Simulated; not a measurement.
# The selenium atom (triplet): density functionals in cc-pVQZ, part 2 of 2

Gaussian basis; cc-pVQZ, all electrons in the functionals, frozen cores in the correlation of double hybrids and RPA. The steps go on from the part before.

### 11 r2SCAN0 (unrestricted)

The input, in.yaml:

```yaml
crystal:
  periodic: [false, false, false]
  atoms:
    - {symbol: Se, position_ang: [0.000000, 0.000000, 0.000000]}
basis:
  gaussian: {orbitals: cc-pVQZ}
magnetization: {spin_polarized: true, initial_magnetization: 2}
hamiltonian: {xc: {name: r2SCAN0}}
```

The run is started by

```console
dft run in.yaml --threads 1 --pin off --events-out ev --progress --plain --max-ram 2393MiB
```

Standard output (excerpt; [...] marks lines left out):

```text
Functional definition: r2SCAN0
  name "r2SCAN0"
  cite "Bursch, Neugebauer, Ehlert & Grimme, J. Chem. Phys. 156, 134105 (2022) doi:10.1063/5.0086040"
  cite "Furness, Kaplan, Ning, Perdew & Sun, J. Phys. Chem. Lett. 11, 8208 (2020) doi:10.1021/acs.jpclett.0c02405"
  cite "Furness, Kaplan, Ning, Perdew & Sun, J. Phys. Chem. Lett. 11, 9248 (2020) doi:10.1021/acs.jpclett.0c03077"
  parent r2scan
[...]
477 factors; their error is unknown
[...]
mean field -65348.67755407 eV, -2401.5196051875 hartree, gradient 4.1e-5 eV, S^2 2.006187; 0 other end points of the search recorded, 0 dependent functions left out
reference -65348.67756198 eV, -2401.5196054780 hartree; 18, 16 occupied and 50, 52 virtual orbitals, 477 factors
Total energy: -65348.67756198 eV, -2401.5196054780 hartree
```

Wall time 2.4 s (1 thread of Arm Neoverse V1, shared host).

From the report: ⟨S²⟩ of the determinant 2.006 (pure triplet: 2.00).

### 12 BHLYP (unrestricted)

Edit in.yaml of step 11 so:

```diff
@@ -7,2 +7,2 @@
 magnetization: {spin_polarized: true, initial_magnetization: 2}
-hamiltonian: {xc: {name: r2SCAN0}}
+hamiltonian: {xc: {name: BHLYP}}
```

Launched as before.

Standard output:

```text
Functional definition: BHLYP
  name "BHLYP"
  cite "Becke, J. Chem. Phys. 98, 1372 (1993) doi:10.1063/1.464304"
  cite "Becke, Phys. Rev. A 38, 3098 (1988) doi:10.1103/PhysRevA.38.3098"
  cite "Lee, Yang & Parr, Phys. Rev. B 37, 785 (1988) doi:10.1103/PhysRevB.37.785"
  parameter a = 0.5
  exchange = (1 - a)*b88_x + a*exact_x
  correlation = lyp_c
523 factors; their error is unknown
mean field evaluation 1: about -65348.2395 eV, gradient 4.2e0 eV
mean field evaluation 2: about -65348.3354 eV, gradient 1.2e0 eV
mean field evaluation 4: about -65348.3429 eV, gradient 1.3e-1 eV
mean field evaluation 8: about -65349.0334 eV, gradient 2.7e-3 eV
mean field -65349.03343914 eV, -2401.5326837227 hartree, gradient 3.7e-5 eV, S^2 2.004330; 0 other end points of the search recorded, 0 dependent functions left out
reference -65349.03353815 eV, -2401.5326873612 hartree; 18, 16 occupied and 50, 52 virtual orbitals, 523 factors
Total energy: -65349.03353815 eV, -2401.5326873612 hartree
```

Run time: 0.99 s. Hardware: 1 thread of Arm Neoverse V1, shared host.

From the report: ⟨S²⟩ of the determinant 2.004 (pure triplet: 2.00).

### 13 CAM-B3LYP (unrestricted)

Edit in.yaml of step 12 so:

```diff
@@ -7,2 +7,2 @@
 magnetization: {spin_polarized: true, initial_magnetization: 2}
-hamiltonian: {xc: {name: BHLYP}}
+hamiltonian: {xc: {name: CAM-B3LYP}}
```

The command is unchanged.

Standard output (excerpt; [...] marks lines left out):

```text
Functional definition: CAM-B3LYP
  name "CAM-B3LYP"
  cite "Yanai, Tew & Handy, Chem. Phys. Lett. 393, 51 (2004) doi:10.1016/j.cplett.2004.06.011"
  cite "Iikura, Tsuneda, Yanai & Hirao, J. Chem. Phys. 115, 3540 (2001) doi:10.1063/1.1383587"
  cite "Becke, Phys. Rev. A 38, 3098 (1988) doi:10.1103/PhysRevA.38.3098"
  cite "Lee, Yang & Parr, Phys. Rev. B 37, 785 (1988) doi:10.1103/PhysRevB.37.785"
  cite "Vosko, Wilk & Nusair, Can. J. Phys. 58, 1200 (1980) doi:10.1139/p80-159"
[...]
  # Exact exchange under (alpha + beta erf(omega r))/r, Becke's under what is left of 1/r.
[...]
464 factors; their error is unknown
87 factors; integrals over basis functions are off by at most 4.8e-5 eV
[...]
mean field -65352.57385984 eV, -2401.6627917836 hartree, gradient 4.8e-5 eV, S^2 2.003183; 0 other end points of the search recorded, 0 dependent functions left out
reference -65352.57393084 eV, -2401.6627943928 hartree; 18, 16 occupied and 50, 52 virtual orbitals, 464 factors
Total energy: -65352.57393084 eV, -2401.6627943928 hartree
```

Wall time 1.2 s (1 thread of Arm Neoverse V1, shared host).

From the report: ⟨S²⟩ of the determinant 2.003 (pure triplet: 2.00).

### 14 wB97X-V (unrestricted)

Edit in.yaml of step 13 so:

```diff
@@ -7,2 +7,2 @@
 magnetization: {spin_polarized: true, initial_magnetization: 2}
-hamiltonian: {xc: {name: CAM-B3LYP}}
+hamiltonian: {xc: {name: wB97X-V}}
```

Same command.

Standard output (excerpt; [...] marks lines left out):

```text
Functional definition: wB97X-V
  name "wB97X-V"
  cite "Mardirossian & Head-Gordon, Phys. Chem. Chem. Phys. 16, 9904 (2014) doi:10.1039/C3CP54374A"
  cite "Becke, J. Chem. Phys. 107, 8554 (1997) doi:10.1063/1.475007"
  cite "Vydrov & Van Voorhis, J. Chem. Phys. 133, 244103 (2010) doi:10.1063/1.3521275"
[...]
      + integral(e_c_pw_opposite_spin*poly(b97_u_opposite, cos0, cos1)) + vv10(b, c)
461 factors; their error is unknown
78 factors; integrals over basis functions are off by at most 2.3e-4 eV
[...]
mean field -65343.00802460 eV, -2401.3112538226 hartree, gradient 2.1e-5 eV, S^2 2.003070; 0 other end points of the search recorded, 0 dependent functions left out
reference -65343.00802442 eV, -2401.3112538159 hartree; 18, 16 occupied and 50, 52 virtual orbitals, 461 factors
Total energy: -65343.00802442 eV, -2401.3112538159 hartree
```

Wall time 2.7 s (1 thread of Arm Neoverse V1, shared host).

From the report: ⟨S²⟩ of the determinant 2.003 (pure triplet: 2.00).

### 15 wB97M-V (unrestricted)

Edit in.yaml of step 14 so:

```diff
@@ -7,2 +7,3 @@
 magnetization: {spin_polarized: true, initial_magnetization: 2}
-hamiltonian: {xc: {name: wB97X-V}}
+hamiltonian: {xc: {name: wB97M-V}}
+output: {orbitals: {seedname: orbitals}}
```

The command is unchanged.

Standard output (excerpt; [...] marks lines left out):

```text
Functional definition: wB97M-V
  name "wB97M-V"
  cite "Mardirossian & Head-Gordon, J. Chem. Phys. 144, 214110 (2016) doi:10.1063/1.4952647"
  cite "Becke, J. Chem. Phys. 107, 8554 (1997) doi:10.1063/1.475007"
  cite "Vydrov & Van Voorhis, J. Chem. Phys. 133, 244103 (2010) doi:10.1063/1.3521275"
  # Of w^i u^j: cxij and so on, Table III.
[...]
  gx(w, u) = 1 - cx + cx01*u + cx10*w
  gss(w, u) = css00 + css04*u^4 + css10*w + css20*w^2 + css43*w^4*u^3
  gos(w, u) = cos00 + cos10*w + (cos20 + cos21*u)*w^2 + (cos60 + cos61*u)*w^6
[...]
      + integral(e_c_pw_mod_opposite_spin*gos(b97_w_opposite, b97_u_opposite)) + vv10(b, c)
461 factors; their error is unknown
78 factors; integrals over basis functions are off by at most 2.3e-4 eV
[...]
mean field -65345.56452354 eV, -2401.4052034257 hartree, gradient 2.4e-5 eV, S^2 2.003083; 0 other end points of the search recorded, 0 dependent functions left out
reference -65345.56455030 eV, -2401.4052044089 hartree; 18, 16 occupied and 50, 52 virtual orbitals, 461 factors
Total energy: -65345.56455030 eV, -2401.4052044089 hartree
```

It took 3.8 s on 1 thread of Arm Neoverse V1, shared host.

From the report: ⟨S²⟩ of the determinant 2.003 (pure triplet: 2.00).

### 16 HSE06 (unrestricted)

Edit in.yaml of step 15 so:

```diff
@@ -7,3 +7,2 @@
 magnetization: {spin_polarized: true, initial_magnetization: 2}
-hamiltonian: {xc: {name: wB97M-V}}
-output: {orbitals: {seedname: orbitals}}
+hamiltonian: {xc: {name: HSE06}}
```

Launched as before.

Standard output (excerpt; [...] marks lines left out):

```text
Functional definition: HSE06
  name "HSE06"
  cite "Heyd, Scuseria & Ernzerhof, J. Chem. Phys. 118, 8207 (2003) doi:10.1063/1.1564060"
  cite "Krukau, Vydrov, Izmaylov & Scuseria, J. Chem. Phys. 125, 224106 (2006) doi:10.1063/1.2404663"
  cite "Heyd & Scuseria, J. Chem. Phys. 120, 7274 (2004) doi:10.1063/1.1668634"
  cite "Ernzerhof & Perdew, J. Chem. Phys. 109, 3313 (1998) doi:10.1063/1.476928"
  cite "Perdew, Burke & Ernzerhof, Phys. Rev. Lett. 77, 3865 (1996) doi:10.1103/PhysRevLett.77.3865"
  parent pbe
[...]
  # The whole range is PBE's own exchange, as in plane waves. The composition of these papers is wPBEh.
[...]
477 factors; their error is unknown
26 factors; integrals over basis functions are off by at most 2.2e-6 eV
[...]
mean field -65341.48845735 eV, -2401.2554107561 hartree, gradient 1.5e-5 eV, S^2 2.004336; 0 other end points of the search recorded, 0 dependent functions left out
reference -65341.48848210 eV, -2401.2554116654 hartree; 18, 16 occupied and 50, 52 virtual orbitals, 477 factors
Total energy: -65341.48848210 eV, -2401.2554116654 hartree
```

It took 1.2 s on 1 thread of Arm Neoverse V1, shared host.

From the report: ⟨S²⟩ of the determinant 2.004 (pure triplet: 2.00).

### 17 B2PLYP (unrestricted)

Edit in.yaml of step 16 so:

```diff
@@ -7,2 +7,3 @@
 magnetization: {spin_polarized: true, initial_magnetization: 2}
-hamiltonian: {xc: {name: HSE06}}
+hamiltonian: {xc: {name: B2PLYP}}
+correlation: {electrons: outside_noble_gas}
```

The command is unchanged.

Standard output (excerpt; [...] marks lines left out):

```text
Functional definition: B2PLYP
  name "B2PLYP"
  cite "Grimme, J. Chem. Phys. 124, 034108 (2006) doi:10.1063/1.2148954"
  cite "Becke, Phys. Rev. A 38, 3098 (1988) doi:10.1103/PhysRevA.38.3098"
  cite "Lee, Yang & Parr, Phys. Rev. B 37, 785 (1988) doi:10.1103/PhysRevB.37.785"
[...]
429 factors; integrals over basis functions are off by at most 1.3e-4 eV
[...]
mean field -65337.04694156 eV, -2401.0921880612 hartree, gradient 4.1e-6 eV, S^2 2.005264; 0 other end points of the search recorded, 0 dependent functions left out
14 core orbitals not correlated: weight in the atoms' cores, before any rotation towards them, 1.000 or more for the frozen orbitals, at most 0.000 for the correlated occupied ones
reference -65337.04703423 eV, -2401.0921914668 hartree; 4, 2 occupied and 50, 52 virtual orbitals, 429 factors
second order -3.64103539 eV of doubles, -0.00000000 eV of singles
Total energy: -65338.03011378 eV, -2401.1283189741 hartree
```

It took 1.7 s on 1 thread of Arm Neoverse V1, shared host.

From the report: ⟨S²⟩ of the determinant 2.005 (pure triplet: 2.00).

### 18 PBE-QIDH (unrestricted)

Edit in.yaml of step 17 so:

```diff
@@ -7,3 +7,3 @@
 magnetization: {spin_polarized: true, initial_magnetization: 2}
-hamiltonian: {xc: {name: B2PLYP}}
+hamiltonian: {xc: {name: PBE-QIDH}}
 correlation: {electrons: outside_noble_gas}
```

The command is unchanged.

Standard output (excerpt; [...] marks lines left out):

```text
Functional definition: PBE-QIDH
  name "PBE-QIDH"
  cite "Brémond, Sancho-García, Pérez-Jiménez & Adamo, J. Chem. Phys. 141, 031101 (2014) doi:10.1063/1.4890314"
  cite "Perdew, Burke & Ernzerhof, Phys. Rev. Lett. 77, 3865 (1996) doi:10.1103/PhysRevLett.77.3865"
[...]
429 factors; integrals over basis functions are off by at most 1.3e-4 eV
[...]
mean field -65330.62813848 eV, -2400.8563013990 hartree, gradient 1.6e-6 eV, S^2 2.007437; 0 other end points of the search recorded, 0 dependent functions left out
14 core orbitals not correlated: weight in the atoms' cores, before any rotation towards them, 1.000 or more for the frozen orbitals, at most 0.000 for the correlated occupied ones
reference -65330.62814614 eV, -2400.8563016803 hartree; 4, 2 occupied and 50, 52 virtual orbitals, 429 factors
second order -3.37957694 eV of doubles, -0.00000000 eV of singles
Total energy: -65331.75467179 eV, -2400.8977007343 hartree
```

Wall time 1.8 s (1 thread of Arm Neoverse V1, shared host).

From the report: ⟨S²⟩ of the determinant 2.007 (pure triplet: 2.00).

### 19 RPA-PBE

The input, in.yaml:

```yaml
crystal:
  periodic: [false, false, false]
  atoms:
    - {symbol: Se, position_ang: [0.000000, 0.000000, 0.000000]}
basis:
  gaussian: {orbitals: cc-pVQZ}
magnetization: {spin_polarized: true, initial_magnetization: 2}
hamiltonian: {xc: {name: PBE}}
correlation: {method: rpa, electrons: outside_noble_gas}
```

The command is unchanged.

Standard output (excerpt; [...] marks lines left out):

```text
Functional definition: PBE
  name "PBE"
  cite "Perdew, Burke & Ernzerhof, Phys. Rev. Lett. 77, 3865 (1996) doi:10.1103/PhysRevLett.77.3865"
  parent pbe
[...]
429 factors; integrals over basis functions are off by at most 1.3e-4 eV
[...]
mean field -65339.21448303 eV, -2401.1718437411 hartree, gradient 6.0e-6 eV, S^2 2.003164; 5 other end points of the search recorded, 0 dependent functions left out
14 core orbitals not correlated: weight in the atoms' cores, before any rotation towards them, 1.000 or more for the frozen orbitals, at most 0.000 for the correlated occupied ones
reference -65303.55272317 eV, -2399.8612982385 hartree; 4, 2 occupied and 50, 52 virtual orbitals, 429 factors
Total energy: -65309.71426724 eV, -2400.0877308069 hartree
```

Wall time 2.9 s (1 thread of Arm Neoverse V1, shared host).

From the report: ⟨S²⟩ of the determinant 2.003 (pure triplet: 2.00).

### 20 Side by side

| functional | energy (eV) | ⟨S²⟩ | time |
| --- | --- | --- | --- |
| SPW92 | -65255.4711 | 2.002 | 1.3 s |
| PBE | -65339.2145 | 2.003 | 2.5 s |
| BLYP | -65350.2115 | 2.002 | 3.7 s |
| revPBE | -65343.7501 | 2.004 | 2.5 s |
| r2SCAN | -65348.7576 | 2.006 | 3.5 s |
| B97M-V | -65337.1612 | 2.006 | 6.5 s |
| PBE0 | -65341.3992 | 2.004 | 1 s |
| B3LYP | -65350.1292 | 2.003 | 1.1 s |
| r2SCANh | -65348.7217 | 2.006 | 4 s |
| r2SCAN0 | -65348.6776 | 2.006 | 2.4 s |
| BHLYP | -65349.0335 | 2.004 | 0.99 s |
| CAM-B3LYP | -65352.5739 | 2.003 | 1.2 s |
| wB97X-V | -65343.0080 | 2.003 | 2.7 s |
| wB97M-V | -65345.5646 | 2.003 | 3.8 s |
| HSE06 | -65341.4885 | 2.004 | 1.2 s |
| B2PLYP | -65338.0301 | 2.005 | 1.7 s |
| PBE-QIDH | -65331.7547 | 2.007 | 1.8 s |
| RPA-PBE | -65309.7143 | 2.003 | 2.9 s |

Orbital levels of the runs that wrote orbitals: PBE HOMO -5.73, LUMO -5.40 eV; PBE0 HOMO -6.89, LUMO -4.24 eV; wB97M-V HOMO -9.06, LUMO -2.20 eV.

### 21 Outcome

The summary covers parts 1 to 2.

```
                quantity                       value
spread of total energies                     97.1 eV
       quickest, slowest  BHLYP 0.99 s, B97M-V 6.5 s
```

**Reading.** Total energies of different functionals can't be ranked; only differences within one functional count. These atomic energies are the zero for atomisation energies at the same level.
